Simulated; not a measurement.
# Pb: response to strain

Aim: deform Pb (equal xx and yy strain of +1 %) and compute stress, forces and field gradients with LAPW, PAW and all-electron datasets made for the crystal.

Method: DFT PBE, scalar-relativistic.

## (1) Starting point

It takes space group P6_3/mmc (No. 194, hexagonal). Conventional cell: a = 3.480 Å, b = 3.480 Å, c = 5.590 Å, α = 90.00°, β = 90.00°, γ = 120.00°. Pb (site symmetry -6m2) is surrounded by 12 Pb at 3.44 to 3.48 Å.

Coordinates:

```xyz
2
Lattice="3.4800 0.0000 0.0000 -1.7400 3.0138 0.0000 0.0000 0.0000 5.5900" Properties=species:S:1:pos:R:3 pbc="T T T"
Pb    0.0000    2.0092    1.3975
Pb    1.7400    1.0046    4.1925
```

Atoms are numbered in the order of the input: Pb1, Pb2.

## (2) After the deformation

Space group P6_3/mmc before, P6_3/mmc after.

## (3) LAPW, all electrons

input.yaml

```yaml
crystal:
  lattice:
    - [3.5148006975, 0.0, 0.0]
    - [-1.7574003488, 3.0439066932, 0.0]
    - [0.0, 0.0, 5.59]
  atoms:
    - { symbol: Pb, position: [0.3333333333, 0.6666666667, 0.25] }
    - { symbol: Pb, position: [0.6666666667, 0.3333333333, 0.75] }
kpoints:
  mp_grid: { grid: [12, 12, 7] }
  band_path:
    path:
      - [0.0, 0.0, 0.0]
      - [0.5, 0.0, 0.0]
      - [0.3333333333, 0.3333333333, 0.0]
      - [0.0, 0.0, 0.0]
      - [0.0, 0.0, 0.5]
      - [0.5, 0.0, 0.5]
      - [0.3333333333, 0.3333333333, 0.5]
      - [0.0, 0.0, 0.5]
      - [0.5, 0.0, 0.5]
    npoints: 5
scf:
  occupations: { method: fermi_dirac, width: 0.05 }
hamiltonian:
  xc: pbe
  pseudopotentials: { kind: all_electron, lapw: { basis_error: 0.0005 } }
output:
  forces: true
  stress: true
  eigenvalues: true
```

Started as:

```
$ dft run input.yaml --threads 1 --pin off --max-ram 3072MiB --backend cpu --events-out ev --progress --plain --runs-dir out
```

The program printed (excerpt; [...] marks lines left out):

```text
LAPW: plane waves up to 6.731 Å⁻¹, error target 5.0e-4 eV per atom; small_component_spin mean_spin; Pb in spheres of 1.727 Å, 36 of its electrons in bands, Dirac shells []
[...]
Pseudopotentials: kind: all_electron
Pseudopotential: Pb, LAPW, valence charge 36, Koelling and Harmon's equation, gaussian nucleus
Functional definition: PBE
[...]
Crystal: 2 atoms, lattice volume = 59.806 Å³
Basis set: ecut = 172.63519039604117 eV, 311 PW (Γ), exchange–correlation at level 2
Bands: 44, of which v1, the nominal top of the filled ones, is band 36 counted from 1 (35 counted from 0)
Symmetry: 24 space group operations
Space group: P63/mmc (ITA 194), of the structure as read, at distance tolerance 3.9e-5 Å
k-points: 76 of 1008
[...]
SCF iter   1: F=—  HF=-1136133.147459 eV  |F-HF|=—  |Δ(HF+E_count)|=         —  Δρ=3.39e-3  dr2=5.53e-3  ethr=7.61e-6  ⟨swp⟩=3.8  Hψ=22145  notcnv=0
[...]
SCF iter   6: F=-1136133.122755 eV  HF=-1136133.122755 eV  |F-HF|=7.82e-8  |Δ(HF+E_count)|=   4.82e-6  Δρ=1.03e-5  dr2=4.27e-8  ethr=4.05e-9  ⟨swp⟩=3.0  Hψ=10103  notcnv=0
[...]
NSCF: frozen V_eff on 41 k-points
SCF converged after 6 iterations
Free energy (F): -1136133.122755 eV
[...]
E sigma→0 (E₀):  -1136133.117337 eV
Entropy (-TS):   -0.010835 eV (-5.418 meV/atom)
Fermi energy:    15.921100 eV
[...]
--- Forces (eV/Å), atoms counted from 1 ---
  atom   1  Pb    -0.00000000    -0.00000000     0.00000000
  atom   2  Pb     0.00000000     0.00000000     0.00000000
[...]
--- Stress (GPa, compression-positive) ---
        2.683338      -0.000000       0.000000
       -0.000000       2.683338      -0.000000
        0.000000      -0.000000       3.126207
  P = ⅓ Tr σ = 2.8310 GPa (28.310 kbar)
--- Band table (eV; the first three rows and the last of 76) ---
[...]
```

It took 20 s on 1 thread of Intel Xeon Platinum 8488C (Sapphire Rapids), shared host; peak memory 0.47 GiB.

This run gives: pressure 2.83 GPa; no gap.

## (4) Frozen-core PAW

input.yaml

```yaml
crystal:
  lattice:
    - [3.5148006975, 0.0, 0.0]
    - [-1.7574003488, 3.0439066932, 0.0]
    - [0.0, 0.0, 5.59]
  atoms:
    - { symbol: Pb, position: [0.3333333333, 0.6666666667, 0.25] }
    - { symbol: Pb, position: [0.6666666667, 0.3333333333, 0.75] }
kpoints:
  mp_grid: { grid: [12, 12, 7] }
scf:
  occupations: { method: fermi_dirac, width: 0.05 }
hamiltonian:
  xc: pbe
  pseudopotentials: { kind: paw }
output:
  forces: true
  stress: true
  eigenvalues: true
  efg: { contact_densities: true }
```

Started as:

```
$ dft run input.yaml --threads 1 --pin off --max-ram 3072MiB --backend cpu --events-out ev --progress --plain --runs-dir out
```

The program printed (excerpt; [...] marks lines left out):

```text
Pb: output.efg is read without spin–orbit coupling, which moves field gradients at and beside such atoms by some per cent and up to a factor of two; PAW files take it under magnetization.noncollinear and magnetization.spin_orbit
[...]
Pseudopotentials: kind: paw
Pseudopotential: Pb, paw, valence charge 14, recommended cutoff 420 eV (normal)
[... 1 set-up line as earlier in the session ...]
[...]
Crystal: 2 atoms, lattice volume = 59.806 Å³
Basis set: ecut = 420 eV, 1141 PW (Γ), exchange–correlation on 48×48×80 points (8 copies of the dense FFT grid, shifted against one another)
Bands: 18, of which v1, the nominal top of the filled ones, is band 14 counted from 1 (13 counted from 0)
[... 2 set-up lines as earlier in the session ...]
k-points: 76 of 1008
[...]
  atom   1  Pb    -0.00000000    -0.00000000     0.00000000
  atom   2  Pb     0.00000000     0.00000000     0.00000000
[...]
--- Stress (GPa, compression-positive) ---
        2.674846      -0.000000       0.000000
       -0.000000       2.674846       0.000000
        0.000000       0.000000       3.120018
  P = ⅓ Tr σ = 2.8232 GPa (28.232 kbar)
--- PAW observables at the nuclei: V_zz in 10²¹ V/m², potentials from the cell's mean, atoms counted from 1 ---
  atom   1  Pb V_zz =    -1.026197   η = 0.0000   by run symmetry: allowed
            electrostatic potential = -17482.364417 V   contact ρ = 16532456.313948 e/Å³
  atom   2  Pb V_zz =    -1.026197   η = 0.0000   by run symmetry: allowed
            electrostatic potential = -17482.364417 V   contact ρ = 16532456.313948 e/Å³
--- Band table (eV; the first three rows and the last of 76) ---
  k-point 0: bands = ["-5.9600", "-5.9124", "-5.8958", "-5.8958", "-5.8718", "-5.8718", "-5.8489", "-5.8489", "-5.6546", "-5.6546", "-0.6756", "3.2723", "6.9609", "16.5132", "16.5132", "18.4101", "18.4101", "19.3095"]
[...]
```

Wall time 4 s (1 thread of Intel Xeon Platinum 8488C (Sapphire Rapids), shared host); peak memory 0.45 GiB.

Read from it: pressure 2.82 GPa; no gap; Vzz Pb1 -1.03 (η = 0.00) (10²¹ V/m²).

## (5) All-electron PAW on datasets made for the crystal

input.yaml, as its differences from that of step 4:

```diff
@@ -14,3 +14,3 @@
   xc: pbe
-  pseudopotentials: { kind: paw }
+  pseudopotentials: { kind: all_electron, datasets: crystal }
 output:
```

Started as:

```
$ dft run input.yaml --threads 1 --pin off --max-ram 3072MiB --backend cpu --events-out ev --progress --plain --runs-dir out
```

The program printed (excerpt; [...] marks lines left out):

```text
[...]
band count auto-derived: 20 (N_el = 28.0; filled up to band 14; 18 by the electrons, moments and atoms)
Pb: output.efg is read without spin–orbit coupling, which moves field gradients at and beside such atoms by some per cent and up to a factor of two; PAW files take it under magnetization.noncollinear and magnetization.spin_orbit
[...]
[... 1 set-up line as earlier in the session ...]
Pseudopotential: Pb, paw, valence charge 14, recommended cutoff 260 eV (normal), Koelling and Harmon's equation, gaussian nucleus
[... 1 set-up line as earlier in the session ...]
[...]
Crystal: 2 atoms, lattice volume = 59.806 Å³
Basis set: ecut = 260 eV, 579 PW (Γ), exchange–correlation on 40×40×60 points (8 copies of the dense FFT grid, shifted against one another)
Bands: 20, of which v1, the nominal top of the filled ones, is band 14 counted from 1 (13 counted from 0)
[... 1 set-up line as earlier in the session ...]
[...]
  atom   1  Pb     0.00000000    -0.00000000     0.00000000
  atom   2  Pb     0.00000000     0.00000000     0.00000000
[...]
--- Stress (GPa, compression-positive) ---
        2.683793       0.000000       0.000000
       -0.000000       2.683793      -0.000000
        0.000000      -0.000000       3.126582
  P = ⅓ Tr σ = 2.8314 GPa (28.314 kbar)
--- PAW observables at the nuclei: V_zz in 10²¹ V/m², potentials from the cell's mean, atoms counted from 1 ---
  atom   1  Pb V_zz =    -1.042378   η = 0.0000   by run symmetry: allowed
            electrostatic potential = -17482.317010 V   contact ρ = 16521294.748371 e/Å³
  atom   2  Pb V_zz =    -1.042378   η = 0.0000   by run symmetry: allowed
            electrostatic potential = -17482.317010 V   contact ρ = 16521294.748371 e/Å³
--- Band table (eV; the first three rows and the last of 76) ---
  k-point 0: bands = ["-1.1973", "-1.1497", "-1.1331", "-1.1331", "-1.1091", "-1.1091", "-1.0862", "-1.0862", "-0.8920", "-0.8920", "4.0886", "8.0358", "11.7249", "21.2771", "21.2771", "23.1741", "23.1741", "24.0732"]
[...]
```

Run time: 7.8 s. Hardware: 1 thread of Intel Xeon Platinum 8488C (Sapphire Rapids), shared host; peak memory 0.49 GiB.

Result: pressure 2.83 GPa; no gap; Vzz Pb1 -1.04 (η = 0.00) (10²¹ V/m²).

## (6) Stress and forces compared

Stress (GPa, compression positive):

```
          method    xx    yy    zz    yz    xz    xy
            LAPW  2.68  2.68  3.13  0.00  0.00  0.00
             PAW  2.67  2.67  3.12  0.00  0.00  0.00
crystal datasets  2.68  2.68  3.13  0.00  0.00  0.00
```

| method | pressure (GPa) | Vzz Pb1 (10²¹ V/m²) | SCF cycles, all passes |
| --- | --- | --- | --- |
| LAPW | 2.83 | – | 6 |
| PAW | 2.82 | -1.03 | 7 |
| crystal datasets | 2.83 | -1.04 | 7 |

## (7) What came out

| quantity | value |
| --- | --- |
| pressure | LAPW 2.83, PAW 2.82, crystal datasets 2.83 GPa |
| largest shear or deviatoric stress (LAPW) | 0.30 GPa |

The largest part of the stress beyond the pressure is 0.30 GPa in size, in the zz component; the atoms are carried along and not relaxed. No run of the undeformed cell stands beside it, so the pressure holds what the given cell had before the change. PAW: stress within 0.01 GPa of LAPW. Crystal datasets: stress within 0.01 GPa of LAPW. Spin-orbit coupling is left out, though the cell holds Pb; in elements this heavy it can shift bands and gaps by tenths of an eV.
